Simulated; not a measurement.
# CoSi+ (triplet): one geometry, many settings, part 2 of 2

Gaussian basis; the settings change from run to run. Earlier steps stand in the parts before.

## Step 8: BCCD on UHF/cc-pVDZ

in.yaml reads:

```yaml
crystal:
  periodic: [false, false, false]
  atoms:
    - {symbol: Co, position_ang: [0.000000, 0.000000, 0.000000]}
    - {symbol: Si, position_ang: [0.000000, 0.000000, 1.948800]}
basis:
  gaussian: {orbitals: cc-pVDZ}
total_charge: 1
magnetization: {spin_polarized: true, initial_magnetization: 2}
correlation: {method: bccd, electrons: outside_noble_gas}
accuracy: high
```

Command:

```console
dft run in.yaml --threads 1 --pin off --events-out ev --progress --plain --max-ram 2393MiB
```

Log:

```text
Functional definition: HF
  name "HF"
  cite "Fock, Z. Phys. 61, 126 (1930) doi:10.1007/BF01340294"
  parent pbe
  exchange = exact_x
  correlation = 0
1225 factors; integrals over basis functions are off by at most 4.4e-9 eV
mean field evaluation 1: about -45374.4648 eV, gradient 1.5e2 eV
mean field evaluation 2: about -45374.6050 eV, gradient 1.5e2 eV
mean field evaluation 4: about -45400.4661 eV, gradient 1.1e2 eV
mean field evaluation 8: about -45437.8407 eV, gradient 4.1e0 eV
mean field evaluation 16: about -45439.9358 eV, gradient 2.7e0 eV
mean field evaluation 32: about -45441.0933 eV, gradient 2.5e-8 eV
mean field evaluation 64: about -45440.9103 eV, gradient 1.7e0 eV
mean field evaluation 96: about -45435.2087 eV, gradient 3.1e0 eV
mean field evaluation 128: about -45440.5282 eV, gradient 6.6e-1 eV
mean field evaluation 160: about -45437.1550 eV, gradient 1.1e1 eV
mean field evaluation 192: about -45437.4970 eV, gradient 2.2e0 eV
mean field evaluation 224: about -45441.0931 eV, gradient 8.8e-2 eV
mean field evaluation 256: about -45442.4822 eV, gradient 4.4e-1 eV
mean field evaluation 288: about -45439.2163 eV, gradient 1.5e-5 eV
mean field evaluation 320: about -45440.5559 eV, gradient 6.0e-1 eV
mean field evaluation 352: about -45436.3687 eV, gradient 9.4e0 eV
mean field evaluation 384: about -45437.3067 eV, gradient 5.8e0 eV
mean field evaluation 416: about -45439.4618 eV, gradient 4.4e0 eV
mean field evaluation 448: about -45442.3709 eV, gradient 1.1e-8 eV
mean field evaluation 480: about -45441.1920 eV, gradient 2.2e-8 eV
mean field evaluation 512: about -45441.7788 eV, gradient 2.1e-8 eV
mean field evaluation 544: about -45441.8094 eV, gradient 1.1e0 eV
mean field evaluation 576: about -45441.2382 eV, gradient 5.8e-1 eV
mean field evaluation 608: about -45442.0386 eV, gradient 9.4e-2 eV
mean field evaluation 640: about -45442.4125 eV, gradient 4.4e-1 eV
mean field evaluation 672: about -45442.4584 eV, gradient 2.2e0 eV
mean field evaluation 704: about -45442.4856 eV, gradient 1.4e-1 eV
mean field evaluation 736: about -45438.9820 eV, gradient 2.0e0 eV
mean field evaluation 768: about -45435.6905 eV, gradient 1.5e1 eV
mean field evaluation 800: about -45435.7468 eV, gradient 1.3e1 eV
mean field evaluation 832: about -45441.4072 eV, gradient 2.7e0 eV
mean field evaluation 864: about -45441.4743 eV, gradient 9.7e-1 eV
mean field evaluation 896: about -45442.1722 eV, gradient 4.7e-1 eV
mean field evaluation 928: about -45442.1260 eV, gradient 1.9e-4 eV
mean field evaluation 960: about -45440.4901 eV, gradient 2.6e0 eV
mean field evaluation 992: about -45441.1237 eV, gradient 3.0e0 eV
mean field evaluation 1024: about -45442.1292 eV, gradient 1.1e-1 eV
mean field evaluation 1056: about -45441.4529 eV, gradient 2.9e0 eV
mean field evaluation 1088: about -45441.4596 eV, gradient 9.8e-2 eV
mean field evaluation 1120: about -45440.5415 eV, gradient 3.4e0 eV
mean field evaluation 1152: about -45441.8055 eV, gradient 4.6e-1 eV
mean field evaluation 1184: about -45438.7604 eV, gradient 5.0e0 eV
mean field evaluation 1216: about -45440.7275 eV, gradient 7.9e-1 eV
mean field evaluation 1248: about -45440.7827 eV, gradient 1.0e0 eV
mean field evaluation 1280: about -45440.3557 eV, gradient 3.1e0 eV
mean field evaluation 1312: about -45440.4064 eV, gradient 2.9e-1 eV
mean field evaluation 1344: about -45441.1573 eV, gradient 1.5e0 eV
mean field evaluation 1376: about -45440.8034 eV, gradient 3.1e0 eV
mean field evaluation 1408: about -45440.3483 eV, gradient 4.2e0 eV
mean field evaluation 1440: about -45440.3457 eV, gradient 5.2e0 eV
mean field evaluation 1472: about -45439.8873 eV, gradient 2.3e0 eV
mean field evaluation 1504: about -45440.0703 eV, gradient 7.0e-1 eV
mean field evaluation 1536: about -45440.2422 eV, gradient 1.7e-1 eV
mean field evaluation 1568: about -45440.0635 eV, gradient 1.3e0 eV
mean field evaluation 1600: about -45440.4036 eV, gradient 3.8e0 eV
mean field evaluation 1632: about -45436.5988 eV, gradient 3.2e1 eV
mean field evaluation 1664: about -45435.0693 eV, gradient 2.6e1 eV
mean field evaluation 1696: about -45438.7841 eV, gradient 1.5e1 eV
mean field evaluation 1728: about -45429.2927 eV, gradient 4.6e1 eV
mean field evaluation 1760: about -45442.0267 eV, gradient 5.5e-1 eV
mean field evaluation 1792: about -45438.9686 eV, gradient 1.1e0 eV
mean field -45442.48572126 eV, -1669.9805482330 hartree, gradient 2.9e-8 eV, S^2 3.626669; 36 other end points of the search recorded, 0 dependent functions left out
determinant -45442.48572126 eV, -1669.9805482330 hartree, with singles and doubles -45451.36396082 eV, -1670.3068175191 hartree
determinant -45442.37094984 eV, -1669.9763304614 hartree, with singles and doubles -45451.50794231 eV, -1670.3121087414 hartree
determinant -45442.12602327 eV, -1669.9673295760 hartree, with singles and doubles -45450.60763739 eV, -1670.2790231458 hartree
determinant -45442.06026436 eV, -1669.9649129803 hartree, with singles and doubles -45451.41381329 eV, -1670.3086495635 hartree
determinant -45442.03348932 eV, -1669.9639290158 hartree, with singles and doubles -45451.44738422 eV, -1670.3098832725 hartree
determinant -45441.77876822 eV, -1669.9545681883 hartree, with singles and doubles -45450.57331345 eV, -1670.2777617642 hartree
determinant -45441.45963375 eV, -1669.9428402126 hartree, with singles and doubles -45449.97165407 eV, -1670.2556511899 hartree
determinant -45441.19195990 eV, -1669.9330033803 hartree, with singles and doubles -45449.93168057 eV, -1670.2541821909 hartree
determinant -45441.09332128 eV, -1669.9293784776 hartree, with singles and doubles -45451.21877170 eV, -1670.3014819172 hartree
determinant -45440.84858421 eV, -1669.9203845565 hartree, with singles and doubles -45449.72608275 eV, -1670.2466266101 hartree
determinant -45439.21629125 eV, -1669.8603988965 hartree, with singles and doubles -45448.65825666 eV, -1670.2073847251 hartree
determinant -45437.71783659 eV, -1669.8053317033 hartree, with singles and doubles -45449.68469469 eV, -1670.2451056271 hartree
determinant -45442.48572126 eV, -1669.9805482330 hartree, with singles and doubles -45451.81947186 eV, -1670.3235572411 hartree
determinant -45442.37094984 eV, -1669.9763304614 hartree, with singles and doubles -45451.82724275 eV, -1670.3238428161 hartree
determinant -45442.06026436 eV, -1669.9649129803 hartree, with singles and doubles -45451.75967532 eV, -1670.3213597589 hartree
determinant -45442.03348932 eV, -1669.9639290158 hartree, with singles and doubles -45451.77855608 eV, -1670.3220536138 hartree
determinant -45441.09332128 eV, -1669.9293784776 hartree, with singles and doubles -45451.58946344 eV, -1670.3151045875 hartree
mean field evaluation 1824: about -45442.0603 eV, gradient 1.7e-6 eV
14 core orbitals not correlated: weight in the atoms' cores, before any rotation towards them, 0.999 or more for the frozen orbitals, at most 0.000 for the correlated occupied ones
reference -45442.06026436 eV, -1669.9649129803 hartree; 7, 5 occupied and 40, 42 virtual orbitals, 1225 factors
second order -9.25898885 eV of doubles, -0.00000000 eV of singles
cycle   1  -8.44414340 eV  change     1.3e0 eV  update   2.2e-1
cycle   2  -9.41673439 eV  change   -9.7e-1 eV  update   1.7e-1
cycle   3  -9.57245183 eV  change   -1.6e-1 eV  update   5.5e-2
cycle   4  -9.42074674 eV  change    1.5e-1 eV  update   2.4e-2
cycle   5  -9.37804413 eV  change    4.3e-2 eV  update   1.4e-2
cycle   6  -9.38377879 eV  change   -5.7e-3 eV  update   1.1e-2
cycle   7  -9.37550784 eV  change    8.3e-3 eV  update   9.6e-3
cycle   8  -9.36657095 eV  change    8.9e-3 eV  update   8.1e-3
cycle   9  -9.36234597 eV  change    4.2e-3 eV  update   6.7e-3
cycle  10  -9.35468955 eV  change    7.7e-3 eV  update   5.5e-3
cycle  11  -9.33952762 eV  change    1.5e-2 eV  update   4.3e-3
cycle  12  -9.34044112 eV  change   -9.1e-4 eV  update   3.3e-3
cycle  13  -9.33861520 eV  change    1.8e-3 eV  update   2.7e-3
cycle  14  -9.33187156 eV  change    6.7e-3 eV  update   2.2e-3
cycle  15  -9.33040835 eV  change    1.5e-3 eV  update   1.8e-3
cycle  16  -9.32182527 eV  change    8.6e-3 eV  update   1.4e-3
cycle  17  -9.32134029 eV  change    4.8e-4 eV  update   1.1e-3
cycle  18  -9.32131540 eV  change    2.5e-5 eV  update   8.0e-4
cycle  19  -9.31906749 eV  change    2.2e-3 eV  update   6.3e-4
cycle  20  -9.31724233 eV  change    1.8e-3 eV  update   4.8e-4
cycle  21  -9.31642915 eV  change    8.1e-4 eV  update   3.7e-4
cycle  22  -9.31696950 eV  change   -5.4e-4 eV  update   2.5e-4
cycle  23  -9.31654945 eV  change    4.2e-4 eV  update   2.1e-4
cycle  24  -9.31604462 eV  change    5.0e-4 eV  update   1.6e-4
cycle  25  -9.31602554 eV  change    1.9e-5 eV  update   1.2e-4
cycle  26  -9.31606192 eV  change   -3.6e-5 eV  update   9.1e-5
cycle  27  -9.31607750 eV  change   -1.6e-5 eV  update   6.8e-5
cycle  28  -9.31612316 eV  change   -4.6e-5 eV  update   5.6e-5
cycle  29  -9.31612433 eV  change   -1.2e-6 eV  update   4.7e-5
cycle  30  -9.31614692 eV  change   -2.3e-5 eV  update   3.5e-5
cycle  31  -9.31629674 eV  change   -1.5e-4 eV  update   3.1e-5
cycle  32  -9.31632466 eV  change   -2.8e-5 eV  update   2.4e-5
cycle  33  -9.31635733 eV  change   -3.3e-5 eV  update   2.1e-5
cycle  34  -9.31640307 eV  change   -4.6e-5 eV  update   1.9e-5
cycle  35  -9.31639787 eV  change    5.2e-6 eV  update   1.7e-5
cycle  36  -9.31642498 eV  change   -2.7e-5 eV  update   1.4e-5
cycle  37  -9.31643053 eV  change   -5.5e-6 eV  update   1.2e-5
cycle  38  -9.31643999 eV  change   -9.5e-6 eV  update   9.9e-6
cycle  39  -9.31646006 eV  change   -2.0e-5 eV  update   8.2e-6
cycle  40  -9.31645938 eV  change    6.9e-7 eV  update   6.5e-6
cycle  41  -9.31645961 eV  change   -2.3e-7 eV  update   5.7e-6
cycle  42  -9.31645603 eV  change    3.6e-6 eV  update   5.2e-6
cycle  43  -9.31645369 eV  change    2.3e-6 eV  update   4.5e-6
cycle  44  -9.31644823 eV  change    5.5e-6 eV  update   3.5e-6
cycle  45  -9.31645230 eV  change   -4.1e-6 eV  update   2.7e-6
cycle  46  -9.31645320 eV  change   -9.0e-7 eV  update   2.1e-6
cycle  47  -9.31645588 eV  change   -2.7e-6 eV  update   1.7e-6
cycle  48  -9.31645530 eV  change    5.8e-7 eV  update   1.5e-6
cycle  49  -9.31645614 eV  change   -8.4e-7 eV  update   1.3e-6
cycle  50  -9.31645447 eV  change    1.7e-6 eV  update   1.0e-6
cycle  51  -9.31645382 eV  change    6.5e-7 eV  update   8.4e-7
cycle  52  -9.31645256 eV  change    1.3e-6 eV  update   6.9e-7
cycle  53  -9.31645257 eV  change   -1.3e-8 eV  update   6.1e-7
cycle  54  -9.31645140 eV  change    1.2e-6 eV  update   5.2e-7
cycle  55  -9.31645134 eV  change    6.0e-8 eV  update   4.6e-7
cycle  56  -9.31645166 eV  change   -3.3e-7 eV  update   4.5e-7
cycle  57  -9.31645139 eV  change    2.7e-7 eV  update   4.2e-7
cycle  58  -9.31645131 eV  change    8.3e-8 eV  update   3.7e-7
cycle  59  -9.31645122 eV  change    8.6e-8 eV  update   3.6e-7
cycle  60  -9.31645125 eV  change   -2.6e-8 eV  update   3.5e-7
cycle  61  -9.31645116 eV  change    8.9e-8 eV  update   3.5e-7
cycle  62  -9.31645121 eV  change   -4.9e-8 eV  update   3.5e-7
cycle  63  -9.31645124 eV  change   -3.2e-8 eV  update   3.4e-7
cycle  64  -9.31645091 eV  change    3.3e-7 eV  update   3.3e-7
cycle  65  -9.31645076 eV  change    1.5e-7 eV  update   3.0e-7
cycle  66  -9.31645011 eV  change    6.4e-7 eV  update   2.6e-7
cycle  67  -9.31644966 eV  change    4.6e-7 eV  update   2.2e-7
cycle  68  -9.31644944 eV  change    2.2e-7 eV  update   1.8e-7
cycle  69  -9.31644899 eV  change    4.5e-7 eV  update   1.6e-7
cycle  70  -9.31644864 eV  change    3.5e-7 eV  update   1.3e-7
cycle  71  -9.31644837 eV  change    2.7e-7 eV  update   9.2e-8
cycle  72  -9.31644825 eV  change    1.3e-7 eV  update   7.5e-8
cycle  73  -9.31644809 eV  change    1.6e-7 eV  update   5.6e-8
cycle  74  -9.31644801 eV  change    7.7e-8 eV  update   4.2e-8
cycle  75  -9.31644796 eV  change    5.4e-8 eV  update   2.9e-8
cycle  76  -9.31644795 eV  change    1.2e-8 eV  update   2.1e-8
cycle  77  -9.31644793 eV  change    1.3e-8 eV  update   1.7e-8
cycle  78  -9.31644792 eV  change    1.2e-8 eV  update   1.4e-8
cycle  79  -9.31644792 eV  change   7.0e-10 eV  update   1.2e-8
cycle  80  -9.31644791 eV  change    1.3e-8 eV  update   9.9e-9
cycle  81  -9.31644789 eV  change    1.5e-8 eV  update   8.9e-9
cycle  82  -9.31644788 eV  change    1.5e-8 eV  update   7.4e-9
cycle  83  -9.31644786 eV  change    1.4e-8 eV  update   6.2e-9
cycle  84  -9.31644785 eV  change    1.1e-8 eV  update   5.0e-9
cycle  85  -9.31644784 eV  change    1.7e-8 eV  update   4.4e-9
cycle  86  -9.31644783 eV  change    8.1e-9 eV  update   3.4e-9
cycle  87  -9.31644782 eV  change    7.6e-9 eV  update   2.7e-9
cycle  88  -9.31644781 eV  change    5.9e-9 eV  update   2.1e-9
cycle  89  -9.31644781 eV  change    2.3e-9 eV  update   1.6e-9
cycle  90  -9.31644781 eV  change   5.7e-10 eV  update   1.3e-9
cycle  91  -9.31644781 eV  change    1.2e-9 eV  update   1.1e-9
cycle  92  -9.31644781 eV  change  -2.9e-10 eV  update  8.7e-10
cycle  93  -9.31644781 eV  change   5.5e-10 eV  update  6.9e-10
cycle  94  -9.31644781 eV  change   2.8e-10 eV  update  5.1e-10
cycle  95  -9.31644781 eV  change  -9.4e-11 eV  update  4.3e-10
cycle  96  -9.31644781 eV  change   2.6e-10 eV  update  3.6e-10
cycle  97  -9.31644781 eV  change  -6.6e-12 eV  update  3.1e-10
cycle  98  -9.31644781 eV  change   4.1e-11 eV  update  2.8e-10
cycle  99  -9.31644781 eV  change   1.8e-10 eV  update  2.5e-10
cycle 100  -9.31644781 eV  change   2.5e-10 eV  update  2.2e-10
cycle 101  -9.31644781 eV  change   4.8e-11 eV  update  2.0e-10
cycle 102  -9.31644781 eV  change   2.3e-10 eV  update  1.8e-10
WARN: the results are in doubt because among natural orbitals full CI differs from the method by -0.811 eV
Total energy: -45451.37671216 eV, -1670.3072861224 hartree
In doubt: among natural orbitals full CI differs from the method by -0.811 eV
```

Wall time 2.2 min (1 thread of Arm Neoverse V2, shared host); peak memory 0.33 GiB.

From the report: ⟨S²⟩ of the determinant 2.932 (pure triplet: 2.00); correlation -9.3164 eV; largest double amplitude 0.08. The determinant is far from a pure spin state, so its energy mixes those of several spin states (harmless only where they are near-degenerate, as at dissociation). Mind the lines of doubt at the end of the log.

## Step 9: The runs in one table

 † marks a result that the program doubts.

| level | correlated | functions | energy (eV) | time |
| --- | --- | --- | --- | --- |
| CASCI(12,7)/STO-3G (mean of several states) |  | 27 | -44940.4040 | 6 s |
| MP2 on UHF/cc-pVDZ | outside noble gas | 61 | -45449.8637 | 14 s |
| CASSCF(4,5)/6-31G (mean of several states) |  | 42 | -45434.0574 | 25 s |
| CASSCF(2,7)/def2-SVP (excited root 2 of an average) |  | 49 | -45430.1741 | 23 s |
| NEVPT2(2,3)/def2-SVP (relativity set) † | valence | 49 | -45692.6103 | 22 s |
| MP2 on ROHF/cc-pVDZ | outside noble gas | 61 | -45451.4037 | 17 s |
| BCCD on UHF/cc-pVDZ † | outside noble gas | 61 | -45451.3767 | 2.2 min |

## Step 10: Summary of results

What follows sums up all 2 parts.

```
quantity                                             value
    runs                                                 7
quickest  CASCI(12,7)/STO-3G (mean of several states), 6 s
 slowest                    BCCD on UHF/cc-pVDZ †, 2.2 min
```

Total energies in different bases, with other cores or another treatment of relativity can't be set against each other. BCCD on UHF/cc-pVDZ † took 22 times as long as CASCI(12,7)/STO-3G (mean of several states); the jobs differ in more than the method.
